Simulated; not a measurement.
# Zn3In2O6: Mg on a In site

What does Mg on a In site do to the electrons of Zn3In2O6 (R3m host)? The defect is relaxed in a supercell and its densities are compared with the perfect crystal's.

Program: an electronic-structure code. Level of theory: DFT PBE, scalar-relativistic, plane waves, PAW. These are calculated values, not measurements.

## 1. The starting structure

It takes space group R3m (No. 160, trigonal). Conventional cell: a = 3.457 Å, b = 3.457 Å, c = 42.488 Å, α = 90.00°, β = 90.00°, γ = 120.00°. Zn (site symmetry 3m) is surrounded by 4 O at 1.97 to 2.09 Å. Zn (site symmetry 3m) has 4 O at 2.00 to 2.06 Å in its first shell of neighbours. Zn (site symmetry 3m) has 4 O at 2.01 to 2.07 Å in its first shell of neighbours. In (site symmetry 3m) has 6 O at 2.24 to 2.26 Å in its first shell of neighbours. In (site symmetry 3m) has 5 O at 2.00 to 2.24 Å in its first shell of neighbours. O (site symmetry 3m) has 3 Zn at 2.09 Å and 1 In at 2.20 Å in its first shell of neighbours. Around O (site symmetry 3m) lie 4 Zn at 2.01 to 2.06 Å. Around O (site symmetry 3m) lie 3 In at 2.00 Å. Only part of the 11 independent sites is listed.

As a file:

```xyz
44
Lattice="6.9134 0.0000 0.0000 -3.4567 -5.9872 0.0000 0.0000 1.9957 -14.1627" Properties=species:S:1:pos:R:3 pbc="T T T"
Zn    3.4567    0.0000  -11.1591
Zn   -1.7283   -2.9936  -11.1591
Zn    1.7283   -2.9936  -11.1591
Zn    0.0000    0.0000  -11.1591
Zn    3.4567   -3.9914   -3.0493
Zn    1.7283   -0.9979   -3.0493
Zn    5.1850   -0.9979   -3.0493
Zn    0.0000   -3.9914   -3.0493
Zn    3.4567    0.0000   -5.5755
Zn   -1.7283   -2.9936   -5.5755
Zn    1.7283   -2.9936   -5.5755
Zn    0.0000    0.0000   -5.5755
In    3.4567    0.0000   -0.0296
In   -1.7283   -2.9936   -0.0296
In    1.7283   -2.9936   -0.0296
In    0.0000    0.0000   -0.0296
In    3.4567   -3.9914   -8.3487
In    1.7283   -0.9979   -8.3487
In    5.1850   -0.9979   -8.3487
In    0.0000   -3.9914   -8.3487
O     3.4567   -3.9914  -10.5534
O     1.7283   -0.9979  -10.5534
O     5.1850   -0.9979  -10.5534
O     0.0000   -3.9914  -10.5534
O     3.4567    0.0000   -3.5678
O    -1.7283   -2.9936   -3.5678
O     1.7283   -2.9936   -3.5678
O     0.0000    0.0000   -3.5678
O     3.4567    0.0000   -8.2487
O    -1.7283   -2.9936   -8.2487
O     1.7283   -2.9936   -8.2487
O     0.0000    0.0000   -8.2487
O     3.4567   -3.9914   -6.1078
O     1.7283   -0.9979   -6.1078
O     5.1850   -0.9979   -6.1078
O     0.0000   -3.9914   -6.1078
O     3.4567    0.0000  -13.1278
O    -1.7283   -2.9936  -13.1278
O     1.7283   -2.9936  -13.1278
O     0.0000    0.0000  -13.1278
O     3.4567   -3.9914   -1.0476
O     1.7283   -0.9979   -1.0476
O     5.1850   -0.9979   -1.0476
O     0.0000   -3.9914   -1.0476
```

The runs take a perfect supercell of 44 atoms; the defect goes to fractional position (0.500, 0.001, 0.002).

## 2. The perfect supercell

Input file input.yaml:

```yaml
crystal:
  lattice:
    - [6.913368, 0.0, 0.0]
    - [-3.456684, -5.987154, -1.0e-06]
    - [0.0, 1.995718, -14.162678]
  atoms:
    - { symbol: Zn, position: [0.63132, 0.26264, 0.78792] }
    - { symbol: Zn, position: [0.13132, 0.76264, 0.78792] }
    - { symbol: Zn, position: [0.63132, 0.76264, 0.78792] }
    - { symbol: Zn, position: [0.13132, 0.26264, 0.78792] }
    - { symbol: Zn, position: [0.869218, 0.738436, 0.215308] }
    - { symbol: Zn, position: [0.369218, 0.238436, 0.215308] }
    - { symbol: Zn, position: [0.869218, 0.238436, 0.215308] }
    - { symbol: Zn, position: [0.369218, 0.738436, 0.215308] }
    - { symbol: Zn, position: [0.565613, 0.131226, 0.393678] }
    - { symbol: Zn, position: [0.065613, 0.631226, 0.393678] }
    - { symbol: Zn, position: [0.565613, 0.631226, 0.393678] }
    - { symbol: Zn, position: [0.065613, 0.131226, 0.393678] }
    - { symbol: In, position: [0.500348, 0.000696, 0.002089] }
    - { symbol: In, position: [0.000348, 0.500696, 0.002089] }
    - { symbol: In, position: [0.500348, 0.500696, 0.002089] }
    - { symbol: In, position: [0.000348, 0.000696, 0.002089] }
    - { symbol: In, position: [0.931581, 0.863162, 0.589486] }
    - { symbol: In, position: [0.431581, 0.363162, 0.589486] }
    - { symbol: In, position: [0.931581, 0.363162, 0.589486] }
    - { symbol: In, position: [0.431581, 0.863162, 0.589486] }
    - { symbol: O, position: [0.957526, 0.915052, 0.745157] }
    - { symbol: O, position: [0.457526, 0.415052, 0.745157] }
    - { symbol: O, position: [0.957526, 0.415052, 0.745157] }
    - { symbol: O, position: [0.457526, 0.915052, 0.745157] }
    - { symbol: O, position: [0.541986, 0.083972, 0.251915] }
    - { symbol: O, position: [0.041986, 0.583972, 0.251915] }
    - { symbol: O, position: [0.541986, 0.583972, 0.251915] }
    - { symbol: O, position: [0.041986, 0.083972, 0.251915] }
    - { symbol: O, position: [0.597071, 0.194142, 0.582426] }
    - { symbol: O, position: [0.097071, 0.694142, 0.582426] }
    - { symbol: O, position: [0.597071, 0.694142, 0.582426] }
    - { symbol: O, position: [0.097071, 0.194142, 0.582426] }
    - { symbol: O, position: [0.90521, 0.81042, 0.43126] }
    - { symbol: O, position: [0.40521, 0.31042, 0.43126] }
    - { symbol: O, position: [0.90521, 0.31042, 0.43126] }
    - { symbol: O, position: [0.40521, 0.81042, 0.43126] }
    - { symbol: O, position: [0.654488, 0.308976, 0.926929] }
    - { symbol: O, position: [0.154488, 0.808976, 0.926929] }
    - { symbol: O, position: [0.654488, 0.808976, 0.926929] }
    - { symbol: O, position: [0.154488, 0.308976, 0.926929] }
    - { symbol: O, position: [0.845661, 0.691322, 0.073966] }
    - { symbol: O, position: [0.345661, 0.191322, 0.073966] }
    - { symbol: O, position: [0.845661, 0.191322, 0.073966] }
    - { symbol: O, position: [0.345661, 0.691322, 0.073966] }
basis:
  ecutwfc: 420
  fft_grid_basis: typed
kpoints:
  mp_grid: { grid: [2, 2, 1] }
hamiltonian:
  xc: pbe
  pseudopotentials: { kind: paw }
scf:
  occupations: { method: gaussian, width: 0.05 }
output:
  forces: true
  stress: false
  eigenvalues: true
  bader: false
  write_density: true
  volumetric_format: npy
```

Launch:

```bash
> dft run input.yaml --threads 4 --pin off --max-ram 10240MiB --backend cpu --events-out ev --progress --plain --runs-dir out
```

The log of the run, shortened:

```text
Warning: RAYON_NUM_THREADS=4 ignored (pool sized by the plan → 4); use --threads N
[...]
Pseudopotentials: kind: paw
Pseudopotential: Zn, paw, valence charge 12, recommended cutoff 420 eV (normal), Zn.paw
Pseudopotential: In, paw, valence charge 13, recommended cutoff 420 eV (normal), In.paw
Pseudopotential: O, paw, valence charge 6, recommended cutoff 420 eV (normal), O.paw
Functional definition: PBE
[...]
Crystal: 44 atoms, lattice volume = 586.213 Å³
Basis set: ecut = 420 eV, 11459 PW (Γ), exchange–correlation on 96×96×192 points (8 copies of the dense FFT grid, shifted against one another)
Bands: 240, of which v1, the nominal top of the filled ones, is band 196 counted from 1 (195 counted from 0)
Symmetry: 8 space group operations
Space group: R3m (ITA 160), of the structure as read, at distance tolerance 8.4e-5 Å
k-points: 3 of 4
[...]
SCF iter   1: F=—  HF=-98232.289440 eV  |F-HF|=—  |Δ(HF+E_count)|=         —  Δρ=2.27e-3  dr2=9.22e-2  ethr=1.77e-3  ⟨swp⟩=6.0  Hψ=2688  notcnv=0  defer=2
[...]
SCF iter   9: F=-98232.280257 eV  HF=-98232.280257 eV  |F-HF|=4.15e-8  |Δ(HF+E_count)|=   5.86e-8  Δρ=4.09e-6  dr2=8.25e-8  ethr=2.55e-11  ⟨swp⟩=8.0  Hψ=3102  notcnv=0
[...]
SCF converged after 9 iterations
Free energy (F): -98232.280257 eV
[...]
E sigma→0 (E₀):  -98232.280257 eV
Fermi energy:    7.393401 eV
[...]
--- Forces (eV/Å), atoms counted from 1 ---
  atom   1  Zn     0.00000000     0.00005558    -0.03273565
  atom   2  Zn     0.00000000     0.00005558    -0.03273565
  atom   3  Zn     0.00000000     0.00005558    -0.03273565
  atom   4  Zn     0.00000000     0.00005558    -0.03273565
  atom   5  Zn    -0.00000000    -0.00004277     0.02235785
  atom   6  Zn    -0.00000000    -0.00004277     0.02235785
  atom   7  Zn    -0.00000000    -0.00004277     0.02235785
  atom   8  Zn    -0.00000000    -0.00004277     0.02235785
[...]
--- Band table (eV) ---
[...]
```

It took 9.7 s on 4 threads of Intel Xeon Platinum 8259CL at 2.50GHz (Skylake/Cascade Lake), shared host; peak memory 2.2 GiB.

## 3. Relaxing the defect cell

Atoms within 3.2 Å of the site are nudged at random by about 0.03 Å, and the nearest get small starting moments, so that symmetry and spin can break.

input.yaml, as its differences from that of step 2:

```diff
@@ -18,3 +18,3 @@
     - { symbol: Zn, position: [0.065613, 0.131226, 0.393678] }
-    - { symbol: In, position: [0.500348, 0.000696, 0.002089] }
+    - { symbol: Mg, position: [0.5023318918, 0.0011217333, 0.0032187466], spin: 0.5 }
     - { symbol: In, position: [0.000348, 0.500696, 0.002089] }
@@ -42,10 +42,12 @@
     - { symbol: O, position: [0.40521, 0.81042, 0.43126] }
-    - { symbol: O, position: [0.654488, 0.308976, 0.926929] }
-    - { symbol: O, position: [0.154488, 0.808976, 0.926929] }
-    - { symbol: O, position: [0.654488, 0.808976, 0.926929] }
+    - { symbol: O, position: [0.6536906099, 0.3072129337, 0.9264862073], spin: 0.5 }
+    - { symbol: O, position: [0.1505577588, 0.8067675815, 0.9295233573], spin: 0.5 }
+    - { symbol: O, position: [0.6584984165, 0.8061429981, 0.9262368311], spin: 0.5 }
     - { symbol: O, position: [0.154488, 0.308976, 0.926929] }
     - { symbol: O, position: [0.845661, 0.691322, 0.073966] }
-    - { symbol: O, position: [0.345661, 0.191322, 0.073966] }
-    - { symbol: O, position: [0.845661, 0.191322, 0.073966] }
-    - { symbol: O, position: [0.345661, 0.691322, 0.073966] }
+    - { symbol: O, position: [0.3466194072, 0.1911879367, 0.0727765887], spin: 0.5 }
+    - { symbol: O, position: [0.8435859783, 0.1941027791, 0.0718524183], spin: 0.5 }
+    - { symbol: O, position: [0.3514806841, 0.6910972154, 0.0705309045], spin: 0.5 }
+magnetization:
+  spin_polarized: true
 basis:
@@ -63,5 +65,10 @@
   stress: false
-  eigenvalues: true
+  eigenvalues: false
   bader: false
-  write_density: true
+  write_density: false
   volumetric_format: npy
+  populations: true
+relax:
+  adjacent_minimum: "off"
+  max_steps: 30
+  f_tol: 0.05
```

Launch:

```bash
> dft run input.yaml --threads 4 --pin off --max-ram 10240MiB --backend cpu --events-out ev --progress --plain --runs-dir out
```

The log of the run, shortened:

```text
settings of this run that can trade accuracy for cost: output.eigenvalues: false. Do not mix this run's numbers with those of runs without the same settings; the input reference describes each key
Warning: RAYON_NUM_THREADS=4 ignored (pool sized by the plan → 4); use --threads N
[...]
[... 2 set-up lines as earlier in the session ...]
Pseudopotential: Mg, paw, valence charge 10, recommended cutoff 420 eV (normal), Mg.paw
[... 3 set-up lines as earlier in the session ...]
[...]
Crystal: 44 atoms, lattice volume = 586.213 Å³
Basis set: ecut = 420 eV, 11459 PW (Γ), exchange–correlation on 96×96×192 points (8 copies of the dense FFT grid, shifted against one another)
[...]
    20      O      7.0533     0.0072
    21      O      7.0533     0.0069
    22      O      7.0534     0.0069
    23      O      7.0579     0.0003
    24      O      7.1897     0.0493
    25      O      7.1815     0.0586
    26      O      7.1816     0.0583
    27      O      7.1817     0.0591
    28      O      6.7876    -0.0002
    29      O      6.7877    -0.0002
    30      O      6.7877    -0.0002
    31      O      6.7888    -0.0004
    32      O      7.0783     0.0282
    33      O      7.0784     0.0260
    34      O      7.0784     0.0260
    35      O      7.0800     0.0268
    36      O      6.9501     0.0665
    37      O      6.9500     0.0658
    38      O      6.9497     0.0659
    39      O      6.8601     0.0250
    40      O      6.8526     0.0402
    41      O      6.9481     0.0768
    42      O      6.9483     0.0783
    43      O      6.9486     0.0761
  spilling = 0.006619 (of n_electrons = 389.000000)
settings of this run that can trade accuracy for cost: output.eigenvalues: false. Do not mix this run's numbers with those of runs without the same settings; the input reference describes each key
```

It took 3.2 min on 4 threads of Intel Xeon Platinum 8259CL at 2.50GHz (Skylake/Cascade Lake), shared host; peak memory 3.1 GiB.

```tsv
step	energy from step 1 (eV)	largest force component (eV/Å)
1	0.000	0.634
2	-0.090	0.478
3	-0.148	0.108
4	-0.135	0.245
5	-0.158	0.043
```

## 4. The neutral defect

Input file input.yaml:

```yaml
crystal:
  lattice:
    - [6.913368, 0.0, 0.0]
    - [-3.456684, -5.987154, -1.0e-06]
    - [0.0, 1.995718, -14.162678]
  atoms:
    - { symbol: Zn, position: [0.6319151972, 0.2635723894, 0.792083628] }
    - { symbol: Zn, position: [0.1324194244, 0.7639494275, 0.7918552001] }
    - { symbol: Zn, position: [0.6319660301, 0.7639106501, 0.791945113] }
    - { symbol: Zn, position: [0.1313474597, 0.2624276055, 0.7877468748] }
    - { symbol: Zn, position: [0.8692643997, 0.7382177324, 0.2148750296] }
    - { symbol: Zn, position: [0.3688304558, 0.2367402618, 0.2106542614] }
    - { symbol: Zn, position: [0.8681207436, 0.2367811433, 0.2105362615] }
    - { symbol: Zn, position: [0.3690257269, 0.7375675991, 0.2107414093] }
    - { symbol: Zn, position: [0.565621571, 0.1309303016, 0.3938094941] }
    - { symbol: Zn, position: [0.0666464076, 0.6310768822, 0.3943284251] }
    - { symbol: Zn, position: [0.5649106849, 0.6311449933, 0.3943801583] }
    - { symbol: Zn, position: [0.0662185263, 0.1322074728, 0.3941502987] }
    - { symbol: Mg, position: [0.5008940219, 0.0011825844, 0.0021657709], spin: 0.2 }
    - { symbol: In, position: [0.0008121968, 0.5005130069, 0.0011138158] }
    - { symbol: In, position: [0.4998686308, 0.500325673, 0.0011283488] }
    - { symbol: In, position: [0.0004251936, 0.0001765649, 0.0011545602] }
    - { symbol: In, position: [0.9319291065, 0.8632129031, 0.5910082962] }
    - { symbol: In, position: [0.432322474, 0.3638145557, 0.5911422342] }
    - { symbol: In, position: [0.9316636448, 0.3637243784, 0.5911957462] }
    - { symbol: In, position: [0.4321868285, 0.8638886578, 0.5920266341] }
    - { symbol: O, position: [0.9574098035, 0.9142950382, 0.7450867967] }
    - { symbol: O, position: [0.4581468219, 0.4151849607, 0.7451509431] }
    - { symbol: O, position: [0.957188261, 0.4150131676, 0.7452208266] }
    - { symbol: O, position: [0.4577728507, 0.9149113577, 0.7456327352] }
    - { symbol: O, position: [0.5422832673, 0.0843033998, 0.2522254608] }
    - { symbol: O, position: [0.0427012475, 0.5839508315, 0.2525006111], spin: 0.05 }
    - { symbol: O, position: [0.5417238489, 0.5839395817, 0.2525348664], spin: 0.05 }
    - { symbol: O, position: [0.0424253823, 0.0848001848, 0.2524493893], spin: 0.05 }
    - { symbol: O, position: [0.5965366292, 0.1929025902, 0.5798980647] }
    - { symbol: O, position: [0.0969936579, 0.6931499921, 0.5795880488] }
    - { symbol: O, position: [0.5967524598, 0.6932064767, 0.5793268515] }
    - { symbol: O, position: [0.0969602418, 0.1936665447, 0.5814214764] }
    - { symbol: O, position: [0.9054240582, 0.8102616646, 0.4302836276] }
    - { symbol: O, position: [0.4050941962, 0.3100571744, 0.4309627761] }
    - { symbol: O, position: [0.9052498846, 0.3101077994, 0.4310008599] }
    - { symbol: O, position: [0.4054063738, 0.8104642688, 0.4310490735] }
    - { symbol: O, position: [0.6543205707, 0.3083851948, 0.9286909738], spin: 0.06 }
    - { symbol: O, position: [0.1559388051, 0.8099045733, 0.9283911053], spin: 0.05 }
    - { symbol: O, position: [0.654881847, 0.8100885485, 0.9285079884], spin: 0.05 }
    - { symbol: O, position: [0.1539256272, 0.307945136, 0.9251354254] }
    - { symbol: O, position: [0.845749217, 0.691235303, 0.0756872854] }
    - { symbol: O, position: [0.3464910968, 0.1897175631, 0.0725264806], spin: 0.06 }
    - { symbol: O, position: [0.8431821767, 0.1896898564, 0.0724354611], spin: 0.07 }
    - { symbol: O, position: [0.3471106976, 0.6936731867, 0.0726383658], spin: 0.06 }
magnetization:
  spin_polarized: true
basis:
  ecutwfc: 420
  fft_grid_basis: typed
kpoints:
  mp_grid: { grid: [2, 2, 1] }
hamiltonian:
  xc: pbe
  pseudopotentials: { kind: paw }
scf:
  occupations: { method: gaussian, width: 0.05 }
output:
  forces: true
  stress: false
  eigenvalues: true
  bader: true
  write_density: true
  volumetric_format: npy
  populations: true
```

Launch:

```bash
> dft run input.yaml --threads 4 --pin off --max-ram 10240MiB --backend cpu --events-out ev --progress --plain --runs-dir out
```

The log of the run, shortened:

```text
Warning: RAYON_NUM_THREADS=4 ignored (pool sized by the plan → 4); use --threads N
[...]
[... 6 set-up lines as earlier in the session ...]
[...]
Crystal: 44 atoms, lattice volume = 586.213 Å³
Basis set: ecut = 420 eV, 11459 PW (Γ), exchange–correlation on 96×96×192 points (8 copies of the dense FFT grid, shifted against one another)
Bands: 239, of which v1, the nominal top of the filled ones, is band 195 counted from 1 (194 counted from 0)
Symmetry: 1 space group operations
Space group: P1 (ITA 1), of the structure as read, at distance tolerance 8.4e-5 Å
[...]
    22      O     -1.2159     0.0046     0.0063
    23      O     -1.2169     0.0045     0.0000
    24      O     -1.1820     0.0077     0.0455
    25      O     -1.1803     0.0075     0.0543
    26      O     -1.1804     0.0075     0.0541
    27      O     -1.1803     0.0075     0.0548
    28      O     -1.2410     0.0051    -0.0004
    29      O     -1.2410     0.0050    -0.0004
    30      O     -1.2409     0.0050    -0.0004
    31      O     -1.2434     0.0050    -0.0006
    32      O     -1.2061     0.0053     0.0259
    33      O     -1.2058     0.0054     0.0239
    34      O     -1.2058     0.0054     0.0239
    35      O     -1.2051     0.0054     0.0247
    36      O     -1.2416     0.0038     0.0623
    37      O     -1.2417     0.0039     0.0616
    38      O     -1.2414     0.0039     0.0617
    39      O     -1.2035     0.0031     0.0227
    40      O     -1.1957     0.0026     0.0372
    41      O     -1.2395     0.0036     0.0721
    42      O     -1.2392     0.0036     0.0736
    43      O     -1.2399     0.0036     0.0714
  estimated error of the sums over rays = 4.6e-4 e
```

Wall time 4 min (4 threads of Intel Xeon Platinum 8259CL at 2.50GHz (Skylake/Cascade Lake), shared host); peak memory 3 GiB.

Spin density, up less down.

Spin density, up less down in a lattice plane of the grid's cell (edges 6.91 and 6.91 Å, at 0.001 of the third edge), which holds Mg and In.

Ten even steps from '0' (-1.35 × 10⁻³ e/Å³) to '9' (12.03 × 10⁻³ e/Å³):
```
530000000000000000000035
100000000000000100000011
000000000000000000000000
001000000000000000100000
000000001010000000001110
000000000010000000110010
000000100000000000100000
121000100000121000100000
563000110003662000110002
962000000026962000000026
520001100026630001100036
100000000012100000000012
000000000000000000000000
001001100000000000000000
001110001110000000001110
000000100010000000000010
000000100010000000100000
111000110100000001101000
553000000000000000000003
972000000000000000000027
```
Columns run along the first of these edges and rows up along the second, over one cell in 24 and 20 even steps from the bottom left corner. Atoms in the plane (fractional): Mg at (0.50, 0.00), In at (0.00, 0.50), In at (0.50, 0.50), In at (0.00, 0.00).

What does the spin density show?

The supercell carries 0.9 μB. The unpaired spin is partly localised: about 45 % lies on the atoms within 3.2 Å of the site, which are 15 % of all atoms; the largest shares are on six O atoms 2.2 Å from the site (45 % together), three O atoms 5.0 Å from the site (20 % together) and one O atom 3.5 Å from the site (under 10 %).

Density of the defect cell less that of the perfect one in a lattice plane of the grid's cell (edges 6.91 and 6.91 Å, at 0.001 of the third edge), which holds Mg and In.

Values in e/Å³, 12 rows by 12 columns:
```
 0.04  0.01  0.01 -0.02 -0.35 -1.33 -0.77 -0.41 -0.02  0.01  0.00  0.00
 0.00  0.01  0.02 -0.02 -0.16 -0.35 -0.17 -0.03  0.02  0.01  0.00  0.00
 0.00  0.01  0.01 -0.01 -0.02 -0.02 -0.01  0.01  0.01  0.00 -0.01 -0.01
 0.00  0.00  0.00  0.00  0.01  0.01  0.00  0.00  0.00 -0.01 -0.03 -0.01
-0.02  0.04  0.01  0.00  0.00  0.00  0.02 -0.02 -0.01 -0.01 -0.01 -0.01
 0.01  0.06  0.00  0.00  0.00  0.03  0.01 -0.03 -0.01  0.00 -0.01 -0.05
 0.02  0.00 -0.01 -0.01  0.00  0.02 -0.01  0.00  0.01  0.01 -0.01 -0.03
 0.00 -0.01 -0.03 -0.01  0.00  0.00  0.00  0.01  0.02  0.01  0.00  0.00
 0.00 -0.01 -0.01  0.00  0.01  0.00 -0.01 -0.02 -0.02 -0.01  0.01  0.01
-0.01 -0.01  0.00  0.01  0.02 -0.02 -0.17 -0.35 -0.17 -0.02  0.02  0.01
-0.03  0.00  0.00  0.00 -0.02 -0.42 -0.69 -1.18 -0.35 -0.02  0.01 -0.01
 0.01  0.04  0.00 -0.01 -0.17 -0.78 17.82 -0.68 -0.17 -0.01  0.00 -0.03
```
Columns run along the first of these edges and rows up along the second, over one cell in 12 and 12 even steps from the bottom left corner. Atoms in the plane (fractional): Mg at (0.50, 0.00), In at (0.00, 0.50), In at (0.50, 0.50), In at (0.00, 0.00).

(Continued in part 2 of 2.)
